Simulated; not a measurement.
Nudged elastic band run: SiH$_{4}$W$_{8}$C$_{8}$

Input file:

```yaml
crystal:
  lattice:
    - [5.72186, 0.0, 0.0]
    - [-2.86093, 4.955276, 0.0]
    - [0.0, 0.0, 17.20993]
  atoms:
    - { symbol: W, position: [0.0, 0.0, 0.058106] }
    - { symbol: C, position: [0.3333319, 0.16666489, 0.13571268] }
    - { symbol: W, position: [5.344e-05, 3.181e-05, 0.22612294] }
    - { symbol: C, position: [0.33333615, 0.16666991, 0.29228409] }
    - { symbol: W, position: [0.0, 0.5, 0.058106] }
    - { symbol: C, position: [0.33333795, 0.66666618, 0.13571383] }
    - { symbol: W, position: [9.7e-07, 0.50000186, 0.22615356] }
    - { symbol: C, position: [0.33340104, 0.66669528, 0.29218643] }
    - { symbol: W, position: [0.5, 0.0, 0.058106] }
    - { symbol: C, position: [0.83332814, 0.16666239, 0.13571405] }
    - { symbol: W, position: [0.49997257, 2.516e-05, 0.22612242] }
    - { symbol: C, position: [0.83330294, 0.1666061, 0.29218862] }
    - { symbol: W, position: [0.5, 0.5, 0.058106] }
    - { symbol: C, position: [0.8333345, 0.66667329, 0.13571388] }
    - { symbol: W, position: [0.49997778, 0.49994675, 0.22611943] }
    - { symbol: C, position: [0.83329877, 0.66669972, 0.29218751] }
    - { symbol: Si, position: [0.34020421, 0.17396994, 0.49973721] }
    - { symbol: H, position: [0.61991586, 0.35631484, 0.47094827] }
    - { symbol: H, position: [0.15637195, 0.2699769, 0.47128828] }
    - { symbol: H, position: [0.24272982, -0.10720863, 0.47226587] }
    - { symbol: H, position: [0.34181545, 0.17683067, 0.58657857] }
basis:
  ecutwfc: 420.0
kpoints:
  mp_grid: { grid: [5, 5, 1] }
hamiltonian:
  xc: pbe
  pseudopotentials: { kind: paw, paw: { folder: soft_1 } }
scf:
  occupations: { method: fermi_dirac, width: 0.05 }
  lower_state_search: "off"
neb:
  images: 7
  f_tol: 0.05
  initial_path: idpp
  max_iterations: 16
  optimiser: lbfgs
  constraints: [{ sites: [0, 4, 8, 12] }]
  final_atoms:
    - { symbol: W, position: [0.0, 0.0, 0.058106] }
    - { symbol: C, position: [0.33333796, 0.16666619, 0.13571383] }
    - { symbol: W, position: [9.8e-07, 1.87e-06, 0.22615356] }
    - { symbol: C, position: [0.33340105, 0.16669529, 0.29218643] }
    - { symbol: W, position: [0.0, 0.5, 0.058106] }
    - { symbol: C, position: [0.33333191, 0.6666649, 0.13571268] }
    - { symbol: W, position: [5.345e-05, 0.50003182, 0.22612294] }
    - { symbol: C, position: [0.33333616, 0.66666992, 0.29228409] }
    - { symbol: W, position: [0.5, 0.0, 0.058106] }
    - { symbol: C, position: [0.83333451, 0.1666733, 0.13571388] }
    - { symbol: W, position: [0.49997779, -5.324e-05, 0.22611943] }
    - { symbol: C, position: [0.83329878, 0.16669973, 0.29218751] }
    - { symbol: W, position: [0.5, 0.5, 0.058106] }
    - { symbol: C, position: [0.83332815, 0.6666624, 0.13571405] }
    - { symbol: W, position: [0.49997258, 0.50002517, 0.22612242] }
    - { symbol: C, position: [0.83330295, 0.66660611, 0.29218862] }
    - { symbol: Si, position: [0.34020422, 0.67396995, 0.49973721] }
    - { symbol: H, position: [0.61991587, 0.85631485, 0.47094827] }
    - { symbol: H, position: [0.15637196, 0.76997691, 0.47128828] }
    - { symbol: H, position: [0.24272983, 0.39279138, 0.47226587] }
    - { symbol: H, position: [0.34181546, 0.67683068, 0.58657857] }
  order_check: false
```

Command:

```bash
$ dft run input.yaml --threads 4 --pin off --max-ram 10240MiB --backend cpu --events-out ev --progress --plain --runs-dir out
```

Output, in part (warnings, iteration lines):

```
NEB end point (image 0): max|allowed force component| = 3.892e-3 eV/Å (the criterion of neb.relax_end_points is 1.000e-2)
NEB end point (image 8): max|allowed force component| = 3.891e-3 eV/Å (the criterion of neb.relax_end_points is 1.000e-2)
NEB iter   1: max|band force component| = 3.739e0 eV/Å  barrier→ = 0.5153 eV  barrier← = 0.5153 eV  Δτ_max = 0.0546 Å  (99 SCF iters)
NEB iter   2: max|band force component| = 2.694e0 eV/Å  barrier→ = 0.2496 eV  barrier← = 0.2496 eV  Δτ_max = 0.1398 Å  (42 SCF iters)
NEB iter   3: max|band force component| = 2.062e0 eV/Å  barrier→ = 0.1302 eV  barrier← = 0.1302 eV  Δτ_max = 0.0544 Å  (47 SCF iters)
NEB iter   4: max|band force component| = 4.470e-1 eV/Å  barrier→ = 0.0461 eV  barrier← = 0.0461 eV  CI = image 4  Δτ_max = 0.0064 Å  (42 SCF iters)
NEB iter   5: max|band force component| = 2.915e-1 eV/Å  barrier→ = 0.0392 eV  barrier← = 0.0392 eV  CI = image 4  Δτ_max = 0.0395 Å  (36 SCF iters)
NEB iter   6: max|band force component| = 1.332e-1 eV/Å  barrier→ = 0.0053 eV  barrier← = 0.0053 eV  CI = image 4  Δτ_max = 0.0195 Å  (47 SCF iters)
NEB iter   7: max|band force component| = 4.902e-1 eV/Å  barrier→ = 0.0209 eV  barrier← = 0.0209 eV  CI = image 4  Δτ_max = 0.0070 Å  (47 SCF iters)
NEB iter   8: max|band force component| = 2.101e-1 eV/Å  barrier→ = 0.0066 eV  barrier← = 0.0066 eV  CI = image 4  Δτ_max = 0.0049 Å  (42 SCF iters)
NEB iter   9: max|band force component| = 2.940e-2 eV/Å  barrier→ = 0.0047 eV  barrier← = 0.0047 eV  CI = image 4  Δτ_max = 0.0000 Å  (38 SCF iters)
```

It converged. The top lies less than 8 meV above the higher end, about what the thresholds resolve: the motion is nearly free. The order of the point at the top wasn't checked. Limits of this set-up: coarse k mesh, thin slab, slab without dipole correction, no dispersion correction for a molecule that may bind weakly, a typed lattice constant that wasn't relaxed here.

Final band:

```
image  path coordinate (Å)  energy (eV)
    0                 0.00        0.000
    1                 0.80        0.001
    2                 1.60        0.003
    3                 2.40        0.004
    4                 3.20        0.005
    5                 4.00        0.004
    6                 4.80        0.002
    7                 5.60        0.001
    8                 6.41        0.000
```

Time of the run: 17 min on 4 threads of Arm Neoverse V2 (shared host), peak memory 3.7 GiB.
